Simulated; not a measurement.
# TiPdSe2: a trial structure relaxed

Aim: relax a trial structure of TiPdSe2 and see where it ends.

Method: DFT PBE, scalar-relativistic, plane waves, PAW.

## (1) The starting structure

The structure is trigonal, space group P-3m1 (No. 164). The conventional cell has a = 3.768 Å, b = 3.768 Å, c = 6.377 Å, α = 90.00°, β = 90.00°, γ = 120.00°. Ti (site symmetry -3m) has 6 Se at 2.77 Å as nearest neighbours. Pd (site symmetry -3m) is surrounded by 6 Se at 2.63 Å. Se (site symmetry 3m) has 3 Pd at 2.63 Å and 3 Ti at 2.77 Å as nearest neighbours.

Structure file:

```
Ti Pd Se
1.0
     3.76772    0.00000    0.00000
    -1.88386    3.26294    0.00000
     0.00000    0.00000    6.37707
Ti Pd Se
1 1 2
Direct
  0.00000 0.00000 0.50000
  0.00000 0.00000 0.00000
  0.33333 0.66667 0.23212
  0.66667 0.33333 0.76788
```

Recipe of the guess: species swapped into a database cell of ScAgSe2 (P-3m1, No. 164), with Pd on the Sc sites and Ti on the Ag sites. Its size is a rough estimate.

## (2) A first look at the guess

Input file input.yaml:

```yaml
crystal:
  lattice:
    - [3.76772422, 0.0, 0.0]
    - [-1.88386211, 3.26294489, 0.0]
    - [0.0, 0.0, 6.37707074]
  atoms:
    - { symbol: Ti, position: [0.0, 0.0, 0.5], spin: 1.0 }
    - { symbol: Pd, position: [0.0, 0.0, 0.0] }
    - { symbol: Se, position: [0.33333333, 0.66666667, 0.23212153] }
    - { symbol: Se, position: [0.66666667, 0.33333333, 0.76787847] }
basis:
  ecutwfc: 420
kpoints:
  mp_grid: { grid: [6, 6, 4] }
hamiltonian:
  xc: pbe
scf:
  occupations: { method: gaussian, width: 0.1 }
  lower_state_search: "off"
output:
  forces: true
  stress: true
  eigenvalues: true
  populations: true
magnetization:
  spin_polarized: true
```

Launch:

```
dft run input.yaml --threads 1 --pin off --max-ram 2560MiB --backend cpu --events-out ev --progress --plain --runs-dir out
```

Log (excerpt; [...] marks lines left out):

```text
[...]
SCF converged after 25 iterations
Magnetization: 0.0000 μB (31.0000 up, 31.0000 down)
Absolute magnetization: 0.0001 μB (∫|ρ↑−ρ↓|, with the PAW one-centre terms)
Spin contamination: 0.0000 ħ² per cell (⟨S²⟩ above its minimum at these occupations)
Per-site moments (μB) at R_I (Å): [(4.370902542405929e-5, 1.1409287430634394), (-8.610476990561863e-6, 1.0853588633909534), (-4.613435314570581e-6, 1.0853588633909534), (-4.6134353144901235e-6, 1.0853588633909534)]
Free energy (F): -20413.359358 eV
[...]
E sigma→0 (E₀):  -20413.353336 eV
Entropy (-TS):   -0.012044 eV (-3.011 meV/atom)
Fermi energy:    12.709228 eV
[...]
--- Forces (eV/Å), atoms counted from 1 ---
  atom   1  Ti    -0.00000000     0.00000000     0.00000000
  atom   2  Pd     0.00000000     0.00000000     0.00000000
  atom   3  Se     0.00000000    -0.00000000     1.56295702
  atom   4  Se     0.00000000     0.00000000    -1.56295702
[...]
--- Stress (GPa, compression-positive) ---
       -4.286817       0.000000       0.000000
        0.000000      -4.286817       0.000000
        0.000000       0.000000      -8.009965
  P = ⅓ Tr σ = -5.5279 GPa (-55.279 kbar)
--- Band table (eV; the first three rows and the last of 48) ---
[...]
--- Löwdin populations: 4 sites ---
  site symbol       q [e]    m [muB]
     0     Ti     11.3619     0.0001
     1     Pd     17.2503    -0.0000
     2     Se     16.5336    -0.0000
     3     Se     16.5336    -0.0000
  spilling = 0.005171 (of n_electrons = 62.000000)
```

Wall time 12 s (1 thread of Intel Xeon 6975P-C (Granite Rapids), shared host); peak memory 0.46 GiB.

Site by site:

```csv
atom,Löwdin electrons
Ti1,11.36
Pd2,17.25
Se3,16.53
Se4,16.53
```

The Löwdin counts miss 0.32 of the 62 electrons, which the atomic orbitals do not span, so they are no charges.

From the probe: pressure -5.5 GPa, largest force 1.56 eV/Å, gap on this mesh none (metal). A cheap, loose relaxation comes first.

## (3) Rough relaxation on the coarse mesh

input.yaml, as its differences from that of step 2:

```diff
@@ -26 +26,6 @@
   spin_polarized: true
+relax:
+  adjacent_minimum: "off"
+  f_tol: 0.04
+  max_steps: 70
+  cell: { stress_tol: 0.4 }
```

Launch:

```
dft run input.yaml --threads 1 --pin off --max-ram 2560MiB --backend cpu --events-out ev --progress --plain --runs-dir out
```

Log:

```text
Warning: RAYON_NUM_THREADS=1 ignored (pool sized by the plan → 1); use --threads N
Engine: dft, x86_64-unknown-linux-gnu
Pseudopotentials: kind: paw
Pseudopotential: Ti, paw, valence charge 12, recommended cutoff 420 eV (normal), Ti.paw
Pseudopotential: Pd, paw, valence charge 18, recommended cutoff 420 eV (normal), Pd.paw
Pseudopotential: Se, paw, valence charge 16, recommended cutoff 420 eV (normal), Se.paw
Functional definition: PBE
  parameter kappa = 0.804
  parameter beta = 0.06672455060314922
  exchange = pbe_x(kappa = kappa, mu = beta*pi^2/3)
  correlation = pbe_c(beta = beta)
Crystal: 4 atoms, lattice volume = 78.399 Å³
Basis set: ecut = 420 eV, 1533 PW (Γ), exchange–correlation on 54×54×90 points (8 copies of the dense FFT grid, shifted against one another)
Bands: 38, of which v1, the nominal top of the filled ones, is band 31 counted from 1 (30 counted from 0)
Symmetry: 12 space group operations
Space group: P-3m1 (ITA 164), of the structure as read, at distance tolerance 4.3e-5 Å
Magnetic group: BNS 164.85 (UNI 1315), of the structure as read, at distance tolerance 4.3e-5 Å
k-points: 24 of 144
Non-local potential: Ti, projectors of the file, l = 0: 3, l = 1: 2, l = 2: 3, l = 3: 1
Non-local potential: Pd, projectors of the file, l = 0: 2, l = 1: 2, l = 2: 2, l = 3: 1
Non-local potential: Se, projectors of the file, l = 0: 2, l = 1: 2, l = 2: 3, l = 3: 1
PAW form: soft (Blöchl's): semilocal exchange-correlation on the pseudo side does not see the compensation charge
PAW one-centre angular grid: Ti, 590 points (default); XC on 64 Gauss nodes
PAW one-centre angular grid: Pd, 590 points (default); XC on 64 Gauss nodes
PAW one-centre angular grid: Se, 590 points (default); XC on 64 Gauss nodes
Initial density: superposition of atomic densities (chi_scale 0.1, normalization cell, long waves kept (reshape's long-wave potential 0.11 eV rms))
Starting moments: Σ|m| = 1 μB on 1 of 4 sites
Initial wavefunctions: pseudopotential atomic-orbital guess
Functional: x = pbe(κ = 0.804, μ = 0.2195149727645171), c = pbe(β = 0.06672455060314922)
SCF iter   1: F=—  HF=-20442.838514 eV  |F-HF|=—  |Δ(HF+E_count)|=         —  Δρ=3.25e-1 (↑2.96e-1 ↓3.25e-1)  dr2=8.15e2  dr2_m=3.91e-1  M=0.077 μB ∫|m|=0.337 μB  β_m=0.30  ethr=3.10e-3  ⟨swp⟩=5.4  Hψ=5966  notcnv=0
preconditioner: auto → Kerker (q_TF=auto, 2.624 Å⁻¹)  [metal: Δε(μ)=0.057 eV  Ē_g=7.456 eV  σ=0.100 eV  W_gap=0.30  n_scr=22 (ndim 8)  ℏωp=21.4 eV  f_vac=0.000  D(μ)=0.86/eV (n_scr^D=2)]
spin=Collinear: Kerker preconditioning applied to the charge; magnetization (m = ρ↑ − ρ↓) channel mixes plain (no charge-response kernel on spin).
SCF iter   2: F=—  HF=-20427.274849 eV  |F-HF|=—  |Δ(HF+E_count)|=    1.56e1  Δρ=1.40e-1 (↑1.40e-1 ↓1.07e-1)  dr2=6.01e1  dr2_m=3.48e-1  M=0.000 μB ∫|m|=0.072 μB  β_m=0.30  ethr=3.10e-3  ⟨swp⟩=5.4  Hψ=5353  notcnv=0  defer=85
preconditioner: auto → Resta (q_TF=auto, 2.624 Å⁻¹)  ε∞=5.1  [insulator: Δε(μ)=1.500 eV  Ē_g=10.514 eV  σ=0.100 eV  W_gap=1.00  n_scr=22 (ndim 8)  ℏωp=21.4 eV  f_vac=0.000  D(μ)=0.00/eV (n_scr^D=0)  ε∞_Penn≈5.1]
spin=Collinear: Resta preconditioning applied to the charge; magnetization (m = ρ↑ − ρ↓) channel mixes plain (no charge-response kernel on spin).
SCF iter   3: F=—  HF=-20419.053956 eV  |F-HF|=—  |Δ(HF+E_count)|=    8.22e0  Δρ=9.64e-2 (↑9.64e-2 ↓7.24e-2)  dr2=3.33e1  dr2_m=1.69e-1  M=0.000 μB ∫|m|=0.082 μB  β_m=0.30  ethr=3.10e-3  ⟨swp⟩=3.8  Hψ=4222  notcnv=0  defer=71
SCF iter   4: F=—  HF=-20413.893032 eV  |F-HF|=—  |Δ(HF+E_count)|=    5.16e0  Δρ=3.89e-2 (↑3.56e-2 ↓3.89e-2)  dr2=8.22e0  dr2_m=1.29e-2  M=0.182 μB ∫|m|=0.376 μB  β_m=1.00  ethr=3.10e-3  ⟨swp⟩=3.9  Hψ=4429  notcnv=0  defer=81
SCF iter   5: F=—  HF=-20413.450670 eV  |F-HF|=—  |Δ(HF+E_count)|=   4.42e-1  Δρ=1.09e-2 (↑1.09e-2 ↓9.31e-3)  dr2=2.88e-1  dr2_m=3.23e-3  M=0.123 μB ∫|m|=0.307 μB  β_m=0.30  ethr=3.10e-3  ⟨swp⟩=2.4  Hψ=2474  notcnv=0  defer=65
SCF iter   6: F=—  HF=-20413.384910 eV  |F-HF|=—  |Δ(HF+E_count)|=   6.58e-2  Δρ=7.42e-3 (↑6.29e-3 ↓7.42e-3)  dr2=2.02e-1  dr2_m=5.11e-4  M=0.140 μB ∫|m|=0.337 μB  β_m=1.00  ethr=4.64e-4  ⟨swp⟩=3.1  Hψ=3568  notcnv=0  defer=65
SCF iter   7: F=—  HF=-20413.361080 eV  |F-HF|=—  |Δ(HF+E_count)|=   2.38e-2  Δρ=4.40e-3 (↑4.40e-3 ↓2.49e-3)  dr2=7.50e-2  dr2_m=1.04e-3  M=0.113 μB ∫|m|=0.291 μB  β_m=0.30  ethr=3.26e-4  ⟨swp⟩=2.6  Hψ=3374  notcnv=0  defer=73
SCF iter   8: F=—  HF=-20413.366311 eV  |F-HF|=—  |Δ(HF+E_count)|=   5.23e-3  Δρ=4.98e-3 (↑4.58e-3 ↓4.98e-3)  dr2=1.57e-1  dr2_m=5.47e-5  M=0.132 μB ∫|m|=0.312 μB  β_m=1.00  ethr=1.21e-4  ⟨swp⟩=3.0  Hψ=3353  notcnv=0  defer=74
SCF iter   9: F=—  HF=-20413.358306 eV  |F-HF|=—  |Δ(HF+E_count)|=   8.01e-3  Δρ=1.59e-3 (↑7.05e-4 ↓1.59e-3)  dr2=9.02e-3  dr2_m=1.89e-4  M=0.122 μB ∫|m|=0.287 μB  β_m=0.30  ethr=1.21e-4  ⟨swp⟩=2.0  Hψ=2014  notcnv=0  defer=74
SCF iter  10: F=—  HF=-20413.358031 eV  |F-HF|=—  |Δ(HF+E_count)|=   2.75e-4  Δρ=1.02e-3 (↑3.28e-4 ↓1.02e-3)  dr2=1.45e-3  dr2_m=2.72e-4  M=0.117 μB ∫|m|=0.275 μB  β_m=0.30  ethr=1.46e-5  ⟨swp⟩=1.0  Hψ=1758  notcnv=0  defer=74
Mixer restart at iter 10: flushing history
spin-set hold released at iteration 10 (site moments contracting): the magnetisation degrees of freedom join the quasi-Newton model from the next iteration; the mixer history was flushed
SCF iter  11: F=—  HF=-20413.358312 eV  |F-HF|=—  |Δ(HF+E_count)|=   2.82e-4  Δρ=1.27e-3 (↑1.27e-3 ↓3.23e-4)  dr2=2.21e-3  dr2_m=3.75e-4  M=0.111 μB ∫|m|=0.261 μB  β_m=0.34  ethr=2.34e-6  ⟨swp⟩=1.9  Hψ=1872  notcnv=0  defer=74
SCF iter  12: F=—  HF=-20413.358492 eV  |F-HF|=—  |Δ(HF+E_count)|=   1.80e-4  Δρ=1.10e-3 (↑2.11e-4 ↓1.10e-3)  dr2=2.27e-3  dr2_m=2.29e-4  M=0.112 μB ∫|m|=0.257 μB  β_m=0.04  ethr=2.34e-6  ⟨swp⟩=1.9  Hψ=1903  notcnv=0  defer=74
SCF iter  13: F=—  HF=-20413.358452 eV  |F-HF|=—  |Δ(HF+E_count)|=   4.01e-5  Δρ=6.33e-4 (↑5.98e-4 ↓6.33e-4)  dr2=1.82e-5  dr2_m=2.69e-4  M=0.108 μB ∫|m|=0.249 μB  β_m=0.10  ethr=2.34e-6  ⟨swp⟩=1.2  Hψ=1759  notcnv=0  defer=74
SCF iter  14: F=—  HF=-20413.358698 eV  |F-HF|=—  |Δ(HF+E_count)|=   2.46e-4  Δρ=5.09e-4 (↑5.09e-4 ↓4.95e-4)  dr2=4.62e-6  dr2_m=1.80e-4  M=0.102 μB ∫|m|=0.228 μB  β_m=0.17  ethr=2.93e-8  ⟨swp⟩=2.0  Hψ=3258  notcnv=0  defer=74
SCF iter  15: F=—  HF=-20413.359015 eV  |F-HF|=—  |Δ(HF+E_count)|=   3.17e-4  Δρ=3.17e-4 (↑3.17e-4 ↓3.02e-4)  dr2=3.51e-6  dr2_m=6.80e-5  M=0.087 μB ∫|m|=0.184 μB  β_m=0.42  ethr=7.45e-9  ⟨swp⟩=3.0  Hψ=3781  notcnv=0  defer=74
SCF iter  16: F=—  HF=-20413.359195 eV  |F-HF|=—  |Δ(HF+E_count)|=   1.81e-4  Δρ=1.49e-4 (↑1.49e-4 ↓1.35e-4)  dr2=4.13e-6  dr2_m=1.35e-5  M=0.068 μB ∫|m|=0.134 μB  β_m=0.57  ethr=5.66e-9  ⟨swp⟩=3.0  Hψ=3829  notcnv=0  defer=74
SCF iter  17: F=—  HF=-20413.359286 eV  |F-HF|=—  |Δ(HF+E_count)|=   9.09e-5  Δρ=7.66e-5 (↑7.66e-5 ↓7.25e-5)  dr2=2.16e-6  dr2_m=3.62e-6  M=0.051 μB ∫|m|=0.096 μB  β_m=0.79  ethr=5.66e-9  ⟨swp⟩=3.0  Hψ=3782  notcnv=0  defer=74
SCF iter  18: F=—  HF=-20413.359324 eV  |F-HF|=—  |Δ(HF+E_count)|=   3.78e-5  Δρ=7.09e-5 (↑4.95e-5 ↓7.09e-5)  dr2=2.45e-6  dr2_m=2.23e-6  M=0.039 μB ∫|m|=0.072 μB  β_m=0.85  ethr=3.49e-9  ⟨swp⟩=3.0  Hψ=3655  notcnv=0  defer=75
SCF iter  19: F=—  HF=-20413.359349 eV  |F-HF|=—  |Δ(HF+E_count)|=   2.55e-5  Δρ=4.74e-5 (↑4.31e-5 ↓4.74e-5)  dr2=7.76e-7  dr2_m=1.34e-6  M=0.021 μB ∫|m|=0.038 μB  β_m=0.93  ethr=3.49e-9  ⟨swp⟩=3.0  Hψ=3758  notcnv=0  defer=75
SCF iter  20: F=—  HF=-20413.359358 eV  |F-HF|=—  |Δ(HF+E_count)|=   8.14e-6  Δρ=2.99e-5 (↑2.80e-5 ↓2.99e-5)  dr2=1.91e-6  dr2_m=3.68e-7  M=0.006 μB ∫|m|=0.010 μB  β_m=0.96  ethr=1.25e-9  ⟨swp⟩=3.0  Hψ=3998  notcnv=0  defer=75
SCF iter  21: F=—  HF=-20413.359362 eV  |F-HF|=—  |Δ(HF+E_count)|=   4.52e-6  Δρ=1.02e-4 (↑1.02e-4 ↓1.02e-4)  dr2=7.37e-5  dr2_m=4.13e-8  M=0.003 μB ∫|m|=0.005 μB  β_m=0.57  ethr=1.25e-9  ⟨swp⟩=2.3  Hψ=3314  notcnv=0  defer=75  recentre
iter 22 did not close the SCF: its close was put off for a magnetic moment that had not settled (scf_convergence_deferred on its scf_iter line)
SCF iter  22: F=-20413.359358 eV  HF=-20413.359358 eV  |F-HF|=2.69e-8  |Δ(HF+E_count)|=   4.03e-6  Δρ=9.29e-6 (↑9.29e-6 ↓5.17e-6)  dr2=3.36e-8  dr2_m=3.10e-8  M=-0.003 μB ∫|m|=0.006 μB  β_m=0.63  ethr=1.61e-10  ⟨swp⟩=8.6  Hψ=9350  notcnv=0
iter 23 did not close the SCF: its close was put off for a magnetic moment that had not settled (scf_convergence_deferred on its scf_iter line)
SCF iter  23: F=-20413.359358 eV  HF=-20413.359358 eV  |F-HF|=8.61e-8  |Δ(HF+E_count)|=   2.22e-7  Δρ=6.33e-6 (↑3.49e-6 ↓6.33e-6)  dr2=9.92e-8  dr2_m=7.27e-9  M=-0.001 μB ∫|m|=0.001 μB  β_m=0.82  ethr=5.42e-11  ⟨swp⟩=2.9  Hψ=6567  notcnv=0
iter 24 did not close the SCF: its close was put off for a magnetic moment that had not settled (scf_convergence_deferred on its scf_iter line)
SCF iter  24: F=-20413.359358 eV  HF=-20413.359358 eV  |F-HF|=6.54e-9  |Δ(HF+E_count)|=   6.96e-9  Δρ=1.56e-6 (↑1.56e-6 ↓1.20e-6)  dr2=8.48e-9  dr2_m=3.65e-10  M=0.000 μB ∫|m|=0.001 μB  β_m=0.91  ethr=5.42e-11  ⟨swp⟩=2.0  Hψ=6632  notcnv=0
SCF iter  25: F=-20413.359358 eV  HF=-20413.359358 eV  |F-HF|=5.28e-10  |Δ(HF+E_count)|=   4.38e-9  Δρ=4.50e-7 (↑3.15e-7 ↓4.50e-7)  dr2=6.66e-10  dr2_m=3.04e-11  M=0.000 μB ∫|m|=0.000 μB  ethr=1.37e-11  ⟨swp⟩=1.4  Hψ=5258  notcnv=0
WARN: the starting moments were not kept: the SCF closed with an absolute magnetisation of 7.8e-5 μB, where they sum to 1 μB in size (1 site). That is at most 0.1 of that sum. Measured as dr2_m measures the in/out step, that magnetisation stands 1.5e-9 eV from none, at or under the dr2_threshold of 1.0e-7 eV: it is no larger than a step whose dr2_m would equal this threshold. The system may hold no moment; this SCF shows only that its start led to no more than that. To try another start: raise the starting moments (crystal.atoms[].spin, magnetization.per_species, magnetization.initial_magnetization, or on a non-collinear deck that types none of these the spinor_matrix: blocks that start its atoms; where the total moment is fixed, keep their sum and leave initial_magnetization as it is; typed ones take the place of any that the run laid by itself, positive ones on a crystal's lanthanoids without a Hubbard term where scf.initial_density.shell_occupations: [] is typed) or, if the notice of its spin-set hold's release reads "site moments contracting" or "site moments show no strong build", lengthen the hold (scf.mixing.spin_hold: { on: { confirm: 4 } }). Each may lead to a state that holds a moment. A second SCF, from the converged charge density, with the starting moments and any scf.initial_density.shell_occupations laid on it anew, would have followed, and was not run: the deck does not ask for one (magnetization.retry_lost_moments is false, the default). To let it run, set magnetization.retry_lost_moments: true and run the deck again, where that key's refused combinations let it; where memory then withholds it, that run's warning says so.
SCF 1 converged in 25 iterations: F = -20413.359358 eV  dr2 = 6.66e-10
relax step   1: F+E_penalty+E_count = -20413.35935831 eV  Δ(F+E_penalty+E_count) = +0.000e0 eV  max|allowed force component| = 1.563e0 eV/Å  Δτ_max = 0.0000 Å  P = -5.528 GPa  Ω = 78.399 Å³  (25 SCF iters, dr2 threshold 1.00e-7 eV, accepted)
[... 27 lines left out ...]
relax step   2: F+E_penalty+E_count = -20413.72916434 eV  Δ(F+E_penalty+E_count) = -3.698e-1 eV  max|allowed force component| = 3.088e-1 eV/Å  Δτ_max = 0.1950 Å  P = +1.822 GPa  Ω = 72.747 Å³  energy of the carried Pulay correction = +8.589e-4 eV  (13 SCF iters, dr2 threshold 4.00e-7 eV, accepted)
[... 24 lines left out ...]
relax step   3: F+E_penalty+E_count = -20413.74873364 eV  Δ(F+E_penalty+E_count) = -1.957e-2 eV  max|allowed force component| = 6.290e-2 eV/Å  Δτ_max = 0.0263 Å  P = -0.469 GPa  Ω = 74.010 Å³  energy of the carried Pulay correction = +6.615e-4 eV  (13 SCF iters, dr2 threshold 4.00e-7 eV, accepted)
[... 21 lines left out ...]
relax step   4: F+E_penalty+E_count = -20413.75063034 eV  Δ(F+E_penalty+E_count) = -1.897e-3 eV  max|allowed force component| = 5.183e-3 eV/Å  Δτ_max = 0.0068 Å  P = -0.041 GPa  Ω = 73.673 Å³  energy of the carried Pulay correction = +7.139e-4 eV  (11 SCF iters, dr2 threshold 4.00e-7 eV, accepted)
[... 14 lines left out ...]
relax step   5: F+E_penalty+E_count = -20413.74972715 eV  Δ(F+E_penalty+E_count) = +9.032e-4 eV  max|allowed force component| = 5.210e-3 eV/Å  Δτ_max = 0.0000 Å  P = -0.027 GPa  Ω = 73.673 Å³  stress off target by 4.84e-2 GPa  SCF on the basis re-selected at this cell (its energy is not comparable with the rows above)  (6 SCF iters)
basis re-selected at this cell: Δ(F+E_penalty+E_count) = +9.032e-4 eV, ΔP = +0.014 GPa vs the last step (what re-selecting the basis moved, of the pressure what is left beyond the Pulay correction that the steps carried, after the strain that the cell walked since its last selection, with what the two solves' SCF thresholds leave and, on support functions, any second-order correction that the steps lacked; it is no measure of the basis error at this ecutwfc). The dense FFT grid was sized anew with the basis: this SCF ran on 25×25×45 points, the steps before it on 27×27×45, so part of this shift can come from that change (see relax.cell in the input reference). This SCF's stress stands 4.84e-2 GPa from its target on what of the cell is left free (relax.cell.stress_tol is 4.00e-1 GPa) and its largest allowed force component is 5.21e-3 eV/Å (relax.f_tol is 4.00e-2 eV/Å): within both
SCF converged after 6 iterations
Magnetization: 0.0000 μB (31.0000 up, 31.0000 down)
Absolute magnetization: 0.0001 μB (∫|ρ↑−ρ↓|, with the PAW one-centre terms)
Spin contamination: 0.0000 ħ² per cell (⟨S²⟩ above its minimum at these occupations)
Per-site moments (μB) at R_I (Å): [(2.941955636700926e-5, 1.075185540358992), (-7.76406345305325e-6, 1.104871772612908), (-3.4224916386870943e-6, 1.0751855403589923), (-3.4224916387897987e-6, 1.075185540358992)]
Free energy (F): -20413.749727 eV
Harris-Foulkes:  -20413.749727 eV  (|F-HF|=3.64e-10)
Internal energy: -20413.742239 eV  (E = F + TS)
E sigma→0 (E₀):  -20413.745983 eV
Entropy (-TS):   -0.007488 eV (-1.872 meV/atom)
Fermi energy:    13.758304 eV
--- Per-component energies (eV) ---
  E_band       = -1031.875768
  E_kinetic    = 1025.798463
  E_local      = -7301.689170  (includes V_loc(G=0)·N_el)
  E_nonlocal   = -962.280851
  E_hartree    = 3401.897669
  E_xc         = -475.291177
  E_vxc        = -531.134125  (∫ρ·V_xc dr)
  E_paw        = -8623.206133  (= ΣΔE_a)
  E_vpaw       = -66.365082  (= ΣTr[D̂ρ^β])
  E_aug_tail   = -0.000847  (compensation charges beyond the density's cutoff)
  E_ewald      = -7478.970192
  E_smearing   = -0.007488  (= −TS)
  E_closure    = 0.000000  (closes the sum)
  Σ components = -20413.749727   (vs F -20413.749727, Δ=0.00e0)
--- Forces (eV/Å), atoms counted from 1 ---
  atom   1  Ti     0.00000000     0.00000000     0.00000000
  atom   2  Pd    -0.00000000    -0.00000000     0.00000000
  atom   3  Se     0.00000000    -0.00000000     0.00520951
  atom   4  Se    -0.00000000     0.00000000    -0.00520951
  max |Σ_I F_I| component: 3.47e-18 eV/Å
--- Stress (GPa, compression-positive) ---
       -0.048404       0.000000       0.000000
        0.000000      -0.048404       0.000000
        0.000000       0.000000       0.015404
  P = ⅓ Tr σ = -0.0271 GPa (-0.271 kbar)
--- Band table (eV; the first three rows and the last of 48) ---
  k-point 0 ↑: bands = ["-70.4503", "-44.0472", "-36.3234", "-36.1772", "-36.1772", "-34.6518", "-34.6518", "-34.6511", "-34.6509", "-34.6509", "-34.6507", "-34.6376", "-34.6376", "-34.6367", "-34.6367", "-20.3474", "-20.2774", "-20.2774", "-1.2133", "0.0509", "6.8986", "9.2857", "9.2857", "10.4643", "11.1117", "11.1117", "12.0036", "12.0036", "12.0905", "12.4415", "12.4415", "13.9719", "13.9719", "14.7603", "16.4891", "16.8242", "16.8242", "17.3286"]
[... 3 lines left out ...]
--- Relaxed structure (4 steps of the walk, 4 accepted, 1 SCFs on fresh bases) ---
  F+E_penalty+E_count = -20413.74972715 eV   max|allowed force component| = 5.210e-3 eV/Å   (the final SCF, on the basis selected at the relaxed cell)
  cell:  # Å, volume = 73.6728 Å³
    - [3.6800427696116857, -9.04235653756273e-34, 5.651472835976707e-35]
    - [-1.8400213848058429, 3.187010525496964, -1.790212220291149e-33]
    - [9.565414013912408e-35, -3.443549045008467e-33, 6.2816092514855555]
  atoms:
    - { symbol: Ti, position: [-2.5211118739038875e-34, 8.361773940281217e-35, 0.49999999999999994] }
    - { symbol: Pd, position: [-6.6509194343049135e-34, -2.311784559960106e-34, 2.176201013541596e-18] }
    - { symbol: Se, position: [0.3333333333333333, 0.6666666666666666, 0.2596390282085668] }
    - { symbol: Se, position: [0.6666666666666666, 0.3333333333333333, 0.7403609717914329] }
--- Löwdin populations: 4 sites ---
  site symbol       q [e]    m [muB]
     0     Ti     11.4233     0.0000
     1     Pd     17.3005    -0.0000
     2     Se     16.4840    -0.0000
     3     Se     16.4840    -0.0000
  spilling = 0.004969 (of n_electrons = 62.000000)
```

Run time: 41 s. Hardware: 1 thread of Intel Xeon 6975P-C (Granite Rapids), shared host; peak memory 0.51 GiB.

Step by step:

| step | E - E(step 1) (eV/cell) | largest force component (eV/Å) | pressure (GPa) | volume (Å³) |
| --- | --- | --- | --- | --- |
| 1 | 0.0000 | 1.5630 | -5.53 | 78.40 |
| 2 | -0.3698 | 0.3088 | 1.82 | 72.75 |
| 3 | -0.3894 | 0.0629 | -0.47 | 74.01 |
| 4 | -0.3913 | 0.0052 | -0.04 | 73.67 |
| 5 | -0.3904 | 0.0052 | -0.03 | 73.67 |

Step 1 is the start. Step 5 repeats the geometry before it on a plane-wave basis chosen anew for that cell, so its energy need not be comparable with the rows above.

|  | before | after | change |
| --- | --- | --- | --- |
| a (Å) | 3.768 | 3.680 | -2.3 % |
| b (Å) | 3.768 | 3.680 | -2.3 % |
| c (Å) | 6.377 | 6.282 | -1.5 % |
| volume (Å³/atom) | 19.60 | 18.42 | -6.0 % |
| shortest distance (Å) | 2.631 | 2.607 | -0.9 % |
| space group (0.01 Å) | P-3m1 | P-3m1 | same |

Forces and stress were held to the start's 12 operations: a distortion of lower symmetry was not tested.

By site:

```csv
atom,Löwdin electrons
Ti1,11.42
Pd2,17.30
Se3,16.48
Se4,16.48
```

The Löwdin counts miss 0.31 of the 62 electrons, which the atomic orbitals do not span, so they are no charges.

(Part 1 of 2 ends here.)
